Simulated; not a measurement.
**In2SbAs: Zr on a In site**

Aim: put Zr on a In site into a supercell of In2SbAs (R3m host), relax it, and see where its spin, its levels and any extra charge sit.

Method: DFT PBE, scalar-relativistic, plane waves, PAW.

## 1. The structure to begin with

It takes space group R3m (No. 160, trigonal). Conventional cell: a = 4.540 Å, b = 4.540 Å, c = 22.204 Å, α = 90.00°, β = 90.00°, γ = 120.00°. In (site symmetry 3m) has 1 As at 2.67 Å and 3 Sb at 2.82 Å in its first shell of neighbours. Around In (site symmetry 3m) lie 3 As at 2.74 Å and 1 Sb at 2.88 Å. Around Sb (site symmetry 3m) lie 4 In at 2.82 to 2.88 Å. Around As (site symmetry 3m) lie 4 In at 2.67 to 2.74 Å.

Structure file:

```xyz
64
Lattice="4.5397 7.8629 0.0000 0.0000 -2.6210 -14.8027 -13.6190 7.8629 0.0000" Properties=species:S:1:pos:R:3 pbc="T T T"
In   -9.0793   10.4839   -7.5104
In  -11.3492    6.5524   -7.5104
In   -6.8095    6.5524   -7.5104
In   -9.0793    7.8629   -0.1091
In   -4.5397   10.4839   -7.5104
In   -6.8095   11.7944   -0.1091
In   -4.5397    2.6210   -7.5104
In   -6.8095    3.9315   -0.1091
In   -2.2698    6.5524   -7.5104
In   -4.5397    7.8629   -0.1091
In    2.2698    6.5524   -7.5104
In    0.0000    7.8629   -0.1091
In    0.0000    2.6210   -7.5104
In   -2.2698    3.9315   -0.1091
In    2.2698    3.9315   -0.1091
In    0.0000    0.0000   -0.1091
In   -9.0793   13.1049   -3.5926
In  -11.3492    9.1734   -3.5926
In   -6.8095    9.1734   -3.5926
In   -9.0793    7.8629  -10.9940
In   -9.0793    5.2420   -3.5926
In   -6.8095   11.7944  -10.9940
In   -4.5397    5.2420   -3.5926
In   -6.8095    3.9315  -10.9940
In   -2.2698    9.1734   -3.5926
In   -4.5397    7.8629  -10.9940
In   -2.2698    1.3105   -3.5926
In    0.0000    7.8629  -10.9940
In    0.0000    5.2420   -3.5926
In   -2.2698    3.9315  -10.9940
In    2.2698    3.9315  -10.9940
In    0.0000    0.0000  -10.9940
Sb   -9.0793   13.1049   -6.4693
Sb  -11.3492    9.1734   -6.4693
Sb   -6.8095    9.1734   -6.4693
Sb   -9.0793    7.8629  -13.8707
Sb   -9.0793    5.2420   -6.4693
Sb   -6.8095   11.7944  -13.8707
Sb   -4.5397    5.2420   -6.4693
Sb   -6.8095    3.9315  -13.8707
Sb   -2.2698    9.1734   -6.4693
Sb   -4.5397    7.8629  -13.8707
Sb   -2.2698    1.3105   -6.4693
Sb    0.0000    7.8629  -13.8707
Sb    0.0000    5.2420   -6.4693
Sb   -2.2698    3.9315  -13.8707
Sb    2.2698    3.9315  -13.8707
Sb    0.0000    0.0000  -13.8707
As   -9.0793   10.4839  -10.1827
As  -11.3492    6.5524  -10.1827
As   -6.8095    6.5524  -10.1827
As   -9.0793    7.8629   -2.7814
As   -4.5397   10.4839  -10.1828
As   -6.8095   11.7944   -2.7814
As   -4.5397    2.6210  -10.1827
As   -6.8095    3.9315   -2.7814
As   -2.2698    6.5524  -10.1827
As   -4.5397    7.8629   -2.7814
As    2.2698    6.5524  -10.1827
As    0.0000    7.8629   -2.7814
As    0.0000    2.6210  -10.1827
As   -2.2698    3.9315   -2.7814
As    2.2698    3.9315   -2.7814
As    0.0000    0.0000   -2.7814
```

The runs take a perfect supercell of 64 atoms; the defect goes to fractional position (0.627, 0.507, 0.876).

## 2. The perfect supercell

File input.yaml:

```yaml
crystal:
  lattice:
    - [4.539666, 7.862931, 0.0]
    - [0.0, -2.620977, -14.802741]
    - [-13.618998, 7.862932, 0.0]
  atoms:
    - { symbol: In, position: [0.626842, 0.507368, 0.875614] }
    - { symbol: In, position: [0.126842, 0.507367, 0.875614] }
    - { symbol: In, position: [0.376842, 0.507367, 0.625614] }
    - { symbol: In, position: [0.251842, 0.007368, 0.750614] }
    - { symbol: In, position: [0.876842, 0.507367, 0.625614] }
    - { symbol: In, position: [0.751842, 0.007368, 0.750614] }
    - { symbol: In, position: [0.126842, 0.507367, 0.375614] }
    - { symbol: In, position: [0.001842, 0.007368, 0.500614] }
    - { symbol: In, position: [0.626842, 0.507367, 0.375614] }
    - { symbol: In, position: [0.501842, 0.007368, 0.500614] }
    - { symbol: In, position: [0.876842, 0.507367, 0.125614] }
    - { symbol: In, position: [0.751842, 0.007368, 0.250614] }
    - { symbol: In, position: [0.376842, 0.507367, 0.125614] }
    - { symbol: In, position: [0.251842, 0.007368, 0.250614] }
    - { symbol: In, position: [0.501842, 0.007368, 0.000614] }
    - { symbol: In, position: [0.001842, 0.007368, 0.000614] }
    - { symbol: In, position: [0.810675, 0.242701, 0.936892] }
    - { symbol: In, position: [0.310675, 0.242701, 0.936892] }
    - { symbol: In, position: [0.560675, 0.242701, 0.686892] }
    - { symbol: In, position: [0.435675, 0.7427, 0.811892] }
    - { symbol: In, position: [0.060675, 0.242701, 0.686892] }
    - { symbol: In, position: [0.935675, 0.7427, 0.811892] }
    - { symbol: In, position: [0.310675, 0.242701, 0.436892] }
    - { symbol: In, position: [0.185675, 0.7427, 0.561892] }
    - { symbol: In, position: [0.810675, 0.242701, 0.436892] }
    - { symbol: In, position: [0.685675, 0.7427, 0.561892] }
    - { symbol: In, position: [0.060675, 0.242701, 0.186892] }
    - { symbol: In, position: [0.935675, 0.7427, 0.311892] }
    - { symbol: In, position: [0.560675, 0.242701, 0.186892] }
    - { symbol: In, position: [0.435675, 0.7427, 0.311892] }
    - { symbol: In, position: [0.685675, 0.7427, 0.061892] }
    - { symbol: In, position: [0.185675, 0.7427, 0.061892] }
    - { symbol: Sb, position: [0.859259, 0.437036, 0.953086] }
    - { symbol: Sb, position: [0.359259, 0.437035, 0.953086] }
    - { symbol: Sb, position: [0.609259, 0.437035, 0.703086] }
    - { symbol: Sb, position: [0.484259, 0.937036, 0.828086] }
    - { symbol: Sb, position: [0.109259, 0.437035, 0.703086] }
    - { symbol: Sb, position: [0.984259, 0.937036, 0.828086] }
    - { symbol: Sb, position: [0.359259, 0.437035, 0.453086] }
    - { symbol: Sb, position: [0.234259, 0.937036, 0.578086] }
    - { symbol: Sb, position: [0.859259, 0.437035, 0.453086] }
    - { symbol: Sb, position: [0.734259, 0.937036, 0.578086] }
    - { symbol: Sb, position: [0.109259, 0.437035, 0.203086] }
    - { symbol: Sb, position: [0.984259, 0.937036, 0.328086] }
    - { symbol: Sb, position: [0.609259, 0.437035, 0.203086] }
    - { symbol: Sb, position: [0.484259, 0.937035, 0.328086] }
    - { symbol: Sb, position: [0.734259, 0.937036, 0.078086] }
    - { symbol: Sb, position: [0.234259, 0.937036, 0.078086] }
    - { symbol: As, position: [0.671974, 0.687896, 0.890658] }
    - { symbol: As, position: [0.171974, 0.687896, 0.890658] }
    - { symbol: As, position: [0.421974, 0.687896, 0.640658] }
    - { symbol: As, position: [0.296974, 0.187896, 0.765658] }
    - { symbol: As, position: [0.921974, 0.687897, 0.640658] }
    - { symbol: As, position: [0.796974, 0.187896, 0.765658] }
    - { symbol: As, position: [0.171974, 0.687896, 0.390658] }
    - { symbol: As, position: [0.046974, 0.187896, 0.515658] }
    - { symbol: As, position: [0.671974, 0.687896, 0.390658] }
    - { symbol: As, position: [0.546974, 0.187896, 0.515658] }
    - { symbol: As, position: [0.921974, 0.687896, 0.140658] }
    - { symbol: As, position: [0.796974, 0.187896, 0.265658] }
    - { symbol: As, position: [0.421974, 0.687896, 0.140658] }
    - { symbol: As, position: [0.296974, 0.187896, 0.265658] }
    - { symbol: As, position: [0.546974, 0.187896, 0.015658] }
    - { symbol: As, position: [0.046974, 0.187896, 0.015658] }
basis:
  ecutwfc: 420
  fft_grid_basis: typed
kpoints:
  mp_grid: { grid: [2, 1, 1] }
hamiltonian:
  xc: pbe
  pseudopotentials: { kind: paw }
scf:
  occupations: { method: gaussian, width: 0.05 }
output:
  forces: true
  stress: false
  eigenvalues: true
  bader: false
  write_density: true
  volumetric_format: npy
```

The run is started by

```bash
$ dft run input.yaml --threads 8 --pin off --max-ram 16384MiB --backend cpu --events-out ev --progress --plain --runs-dir out
```

Standard output (excerpt; [...] marks lines left out):

```text
Warning: the atoms were moved onto the symmetric positions of the space group found under crystal.symmetry.tolerance 1.0e-5 (fractional; no operation is sought that the atoms, as they stand in a round, miss by more than twice it, and no atom is moved by as much as it), and the run uses [...]
Warning: RAYON_NUM_THREADS=8 ignored (pool sized by the plan → 8); use --threads N
[...]
Pseudopotentials: kind: paw
Pseudopotential: In, paw, valence charge 13, recommended cutoff 420 eV (normal), In.paw
Pseudopotential: Sb, paw, valence charge 15, recommended cutoff 420 eV (normal), Sb.paw
Pseudopotential: As, paw, valence charge 15, recommended cutoff 420 eV (normal), As.paw
Functional definition: PBE
[...]
Crystal: 64 atoms, lattice volume = 2113.540 Å³
[...]
SCF iter   8: F=-360590.404266 eV  HF=-360590.404266 eV  |F-HF|=1.75e-9  |Δ(HF+E_count)|=   2.02e-7  Δρ=7.81e-7  dr2=1.10e-8  ethr=1.12e-11  ⟨swp⟩=11.5  Hψ=5500  notcnv=0
[...]
SCF converged after 8 iterations
Free energy (F): -360590.404266 eV
[...]
E sigma→0 (E₀):  -360590.390166 eV
Entropy (-TS):   -0.028201 eV (-0.441 meV/atom)
Fermi energy:    6.857324 eV
[...]
--- Forces (eV/Å), atoms counted from 1 ---
  atom   1  In     0.02880442    -0.00666527    -0.10482799
  atom   2  In     0.02880442    -0.00666527    -0.10482799
  atom   3  In     0.02880442    -0.00666527    -0.10482799
  atom   4  In     0.02880442    -0.00666527    -0.10482799
  atom   5  In     0.02880442    -0.00666527    -0.10482799
  atom   6  In     0.02880442    -0.00666527    -0.10482799
  atom   7  In     0.02880442    -0.00666527    -0.10482799
  atom   8  In     0.02880442    -0.00666527    -0.10482799
[...]
--- Band table (eV) ---
[...]
```

It took 35 s on 8 threads of Arm Neoverse V1, shared host; peak memory 9.7 GiB.

## 3. Relaxing the defect cell


Edit input.yaml of step 2 so:

```diff
@@ -6,3 +6,3 @@
   atoms:
-    - { symbol: In, position: [0.626842, 0.507368, 0.875614] }
+    - { symbol: Zr, position: [0.620729723, 0.5007678755, 0.8722671221], spin: 0.5 }
     - { symbol: In, position: [0.126842, 0.507367, 0.875614] }
@@ -38,5 +38,5 @@
     - { symbol: In, position: [0.185675, 0.7427, 0.061892] }
-    - { symbol: Sb, position: [0.859259, 0.437036, 0.953086] }
-    - { symbol: Sb, position: [0.359259, 0.437035, 0.953086] }
-    - { symbol: Sb, position: [0.609259, 0.437035, 0.703086] }
+    - { symbol: Sb, position: [0.8619240263, 0.4388155041, 0.9537166979], spin: 0.5 }
+    - { symbol: Sb, position: [0.3516263723, 0.4358722551, 0.9519456206], spin: 0.5 }
+    - { symbol: Sb, position: [0.60280191, 0.4358821095, 0.7030953351], spin: 0.5 }
     - { symbol: Sb, position: [0.484259, 0.937036, 0.828086] }
@@ -54,3 +54,3 @@
     - { symbol: Sb, position: [0.234259, 0.937036, 0.078086] }
-    - { symbol: As, position: [0.671974, 0.687896, 0.890658] }
+    - { symbol: As, position: [0.6702690323, 0.6884331553, 0.8900140802], spin: 0.5 }
     - { symbol: As, position: [0.171974, 0.687896, 0.890658] }
@@ -70,2 +70,4 @@
     - { symbol: As, position: [0.046974, 0.187896, 0.015658] }
+magnetization:
+  spin_polarized: true
 basis:
@@ -83,5 +85,10 @@
   stress: false
-  eigenvalues: true
+  eigenvalues: false
   bader: false
-  write_density: true
+  write_density: false
   volumetric_format: npy
+  populations: true
+relax:
+  adjacent_minimum: "off"
+  max_steps: 30
+  f_tol: 0.05
```

The run is started by

```bash
$ dft run input.yaml --threads 8 --pin off --max-ram 16384MiB --backend cpu --events-out ev --progress --plain --runs-dir out
```

Standard output:

```text
settings of this run that can trade accuracy for cost: output.eigenvalues: false. Do not mix this run's numbers with those of runs without the same settings; the input reference describes each key
Warning: RAYON_NUM_THREADS=8 ignored (pool sized by the plan → 8); use --threads N
Engine: dft, aarch64-unknown-linux-gnu
[... 1 set-up line as earlier in the session ...]
Pseudopotential: Zr, paw, valence charge 12, recommended cutoff 420 eV (normal), Zr.paw
[... 4 set-up lines as earlier in the session ...]
  parameter kappa = 0.804
  parameter beta = 0.06672455060314922
  exchange = pbe_x(kappa = kappa, mu = beta*pi^2/3)
  correlation = pbe_c(beta = beta)
Crystal: 64 atoms, lattice volume = 2113.540 Å³
Basis set: ecut = 420 eV, 41379 PW (Γ), exchange–correlation on 128×216×216 points (8 copies of the dense FFT grid, shifted against one another)
Bands: 539, of which v1, the nominal top of the filled ones, is band 448 counted from 1 (447 counted from 0)
Symmetry: 1 space group operations
Space group: P1 (ITA 1), of the structure as read, at distance tolerance 1.3e-4 Å
Magnetic group: BNS 1.1 (UNI 1), of the structure as read, at distance tolerance 1.3e-4 Å
k-points: 2
Non-local potential: Zr, projectors of the file, l = 0: 3, l = 1: 2, l = 2: 2, l = 3: 2
Non-local potential: In, projectors of the file, l = 0: 2, l = 1: 2, l = 2: 2, l = 3: 2
Non-local potential: Sb, projectors of the file, l = 0: 2, l = 1: 2, l = 2: 2, l = 3: 2
Non-local potential: As, projectors of the file, l = 0: 2, l = 1: 2, l = 2: 3, l = 3: 1
PAW form: soft (Blöchl's): semilocal exchange-correlation on the pseudo side does not see the compensation charge
PAW one-centre angular grid: Zr, 590 points (default); XC on 64 Gauss nodes
PAW one-centre angular grid: In, 590 points (default); XC on 64 Gauss nodes
PAW one-centre angular grid: Sb, 590 points (default); XC on 64 Gauss nodes
PAW one-centre angular grid: As, 590 points (default); XC on 64 Gauss nodes
Initial density: superposition of atomic densities (chi_scale 0.1, normalization cell, long waves kept (reshape's long-wave potential 0.27 eV rms))
Starting moments: Σ|m| = 2.5 μB on 5 of 64 sites
Initial wavefunctions: pseudopotential atomic-orbital guess
Functional: x = pbe(κ = 0.804, μ = 0.2195149727645171), c = pbe(β = 0.06672455060314922)
SCF iter   1: F=—  HF=-359179.740194 eV  |F-HF|=—  |Δ(HF+E_count)|=         —  Δρ=1.45e-2 (↑1.40e-2 ↓1.45e-2)  dr2=5.91e1  dr2_m=6.98e-2  M=0.817 μB ∫|m|=0.992 μB  β_m=0.30  ethr=3.10e-3  ⟨swp⟩=6.0  Hψ=7537  notcnv=0  defer=65
Mixer restart at iter 1: flushing history
preconditioner: auto → Kerker (q_TF=auto, 2.364 Å⁻¹)  [metal: Δε(μ)=0.031 eV  Ē_g=12.650 eV  σ=0.050 eV  W_gap=0.33  n_scr=470 (ndim 8)  ℏωp=19.2 eV  f_vac=0.025  D(μ)=29.25/eV (n_scr^D=140)]
spin=Collinear: Kerker preconditioning applied to the charge; magnetization (m = ρ↑ − ρ↓) channel mixes plain (no charge-response kernel on spin).
SCF iter   2: F=—  HF=-359178.663797 eV  |F-HF|=—  |Δ(HF+E_count)|=    1.08e0  Δρ=1.12e-2 (↑1.08e-2 ↓1.12e-2)  dr2=3.65e1  dr2_m=3.45e-2  M=0.847 μB ∫|m|=0.953 μB  β_m=0.65  ethr=3.10e-3  ⟨swp⟩=2.8  Hψ=2512  notcnv=0  defer=231
SCF iter   3: F=—  HF=-359175.647437 eV  |F-HF|=—  |Δ(HF+E_count)|=    3.02e0  Δρ=3.59e-3 (↑3.59e-3 ↓2.86e-3)  dr2=3.03e0  dr2_m=2.11e-2  M=0.143 μB ∫|m|=0.632 μB  β_m=0.76  ethr=3.10e-3  ⟨swp⟩=2.8  Hψ=3343  notcnv=0  defer=337
SCF iter   4: F=—  HF=-359176.231456 eV  |F-HF|=—  |Δ(HF+E_count)|=   5.84e-1  Δρ=2.08e-3 (↑2.08e-3 ↓1.47e-3)  dr2=1.16e0  dr2_m=5.41e-3  M=0.000 μB ∫|m|=0.361 μB  β_m=0.80  ethr=3.38e-4  ⟨swp⟩=3.0  Hψ=4314  notcnv=0  defer=340
[... 153 lines left out ...]
    - { symbol: Sb, position: [0.8586575727755111, 0.43586790336589043, 0.4534204371533504] }
    - { symbol: Sb, position: [0.7337123092882942, 0.9360988643593557, 0.5775614293120418] }
    - { symbol: Sb, position: [0.11009999382041744, 0.4368145613915953, 0.20241649688910926] }
    - { symbol: Sb, position: [0.9841242805685606, 0.9362243631110301, 0.3281103488356021] }
    - { symbol: Sb, position: [0.6095166662273812, 0.4356315906235586, 0.20333350265894268] }
    - { symbol: Sb, position: [0.48395140970516926, 0.937022821938441, 0.32828803347164626] }
    - { symbol: Sb, position: [0.7338495581437661, 0.9379493077135128, 0.07833894561477028] }
    - { symbol: Sb, position: [0.23323025772131975, 0.9370091332438659, 0.07857837347377788] }
    - { symbol: As, position: [0.672443236930381, 0.6935271538303646, 0.8912619409387056] }
    - { symbol: As, position: [0.17131657632006414, 0.6881480253255476, 0.8912714183849773] }
    - { symbol: As, position: [0.4213195704707908, 0.6880099862399257, 0.6401948876977559] }
    - { symbol: As, position: [0.29708982604665274, 0.1871166720054333, 0.7656241057549231] }
    - { symbol: As, position: [0.9214080876202386, 0.6879295013062507, 0.640149989540558] }
    - { symbol: As, position: [0.7967519102776082, 0.18685620175686538, 0.7653849829350134] }
    - { symbol: As, position: [0.1713110512275177, 0.6882647230736906, 0.3904840337452777] }
    - { symbol: As, position: [0.0461517977470377, 0.18709544843202586, 0.51548241506975] }
    - { symbol: As, position: [0.6711516186330393, 0.68796871014458, 0.3906106292666447] }
    - { symbol: As, position: [0.5463768871257872, 0.18789816262216816, 0.5157748135848428] }
    - { symbol: As, position: [0.9216495127936402, 0.6880551723007119, 0.1410100766830121] }
    - { symbol: As, position: [0.7965803461066688, 0.1876340077088814, 0.2657988534430145] }
    - { symbol: As, position: [0.42109086597270096, 0.6886552056122454, 0.1410341255631622] }
    - { symbol: As, position: [0.29601253644743725, 0.1879567973321105, 0.2657747688462993] }
    - { symbol: As, position: [0.5462644850253549, 0.1874287082455288, 0.015983508916661747] }
    - { symbol: As, position: [0.04575378198129191, 0.1880853187285824, 0.015394970469805157] }
--- Löwdin populations: 64 sites ---
  site symbol       q [e]    m [muB]
     0     Zr     11.3443    -0.0000
     1     In     12.9594    -0.0000
     2     In     12.9592    -0.0000
     3     In     12.9640     0.0000
     4     In     12.9600    -0.0000
     5     In     12.9594    -0.0000
     6     In     12.9572    -0.0000
     7     In     12.9586     0.0000
     8     In     12.9613     0.0000
     9     In     12.9591     0.0000
    10     In     12.9613    -0.0000
    11     In     12.9612     0.0000
    12     In     12.9605    -0.0000
    13     In     12.9597     0.0000
    14     In     12.9604     0.0000
    15     In     12.9609     0.0000
    16     In     12.7841     0.0000
    17     In     12.7830     0.0000
    18     In     12.7824     0.0000
    19     In     12.8028     0.0000
    20     In     12.7889     0.0000
    21     In     12.8011     0.0000
    22     In     12.7891     0.0000
    23     In     12.7856    -0.0000
    24     In     12.7884     0.0000
    25     In     12.7866     0.0000
    26     In     12.7898    -0.0000
    27     In     12.7877    -0.0000
    28     In     12.7893     0.0000
    29     In     12.7884    -0.0000
    30     In     12.8012     0.0000
    31     In     12.7889     0.0000
    32     Sb     15.0805     0.0000
    33     Sb     15.0783     0.0000
    34     Sb     15.0826     0.0000
    35     Sb     14.9445     0.0000
    36     Sb     14.9416    -0.0000
    37     Sb     14.9448     0.0000
    38     Sb     14.9471     0.0000
    39     Sb     14.9544    -0.0000
    40     Sb     14.9465     0.0000
    41     Sb     14.9529     0.0000
    42     Sb     14.9402    -0.0000
    43     Sb     14.9539    -0.0000
    44     Sb     14.9472     0.0000
    45     Sb     14.9520    -0.0000
    46     Sb     14.9422     0.0000
    47     Sb     14.9524     0.0000
    48     As     15.3460    -0.0000
    49     As     15.2366    -0.0000
    50     As     15.2370    -0.0000
    51     As     15.2303     0.0000
    52     As     15.2366    -0.0000
    53     As     15.2311    -0.0000
    54     As     15.2356     0.0000
    55     As     15.2341    -0.0000
    56     As     15.2352    -0.0000
    57     As     15.2292     0.0000
    58     As     15.2361    -0.0000
    59     As     15.2322     0.0000
    60     As     15.2338    -0.0000
    61     As     15.2340     0.0000
    62     As     15.2306     0.0000
    63     As     15.2258     0.0000
  spilling = 0.001353 (of n_electrons = 895.000000)
settings of this run that can trade accuracy for cost: output.eigenvalues: false. Do not mix this run's numbers with those of runs without the same settings; the input reference describes each key
```

Wall time 6.3 min (8 threads of Arm Neoverse V1, shared host); peak memory 11 GiB.

```
step  energy from step 1 (eV)  largest force component (eV/Å)
   1                    0.000                           1.250
   2                   -0.171                           1.057
   3                   -0.260                           0.094
   4                   -0.263                           0.018
```

(Part 1 of 3 ends here.)
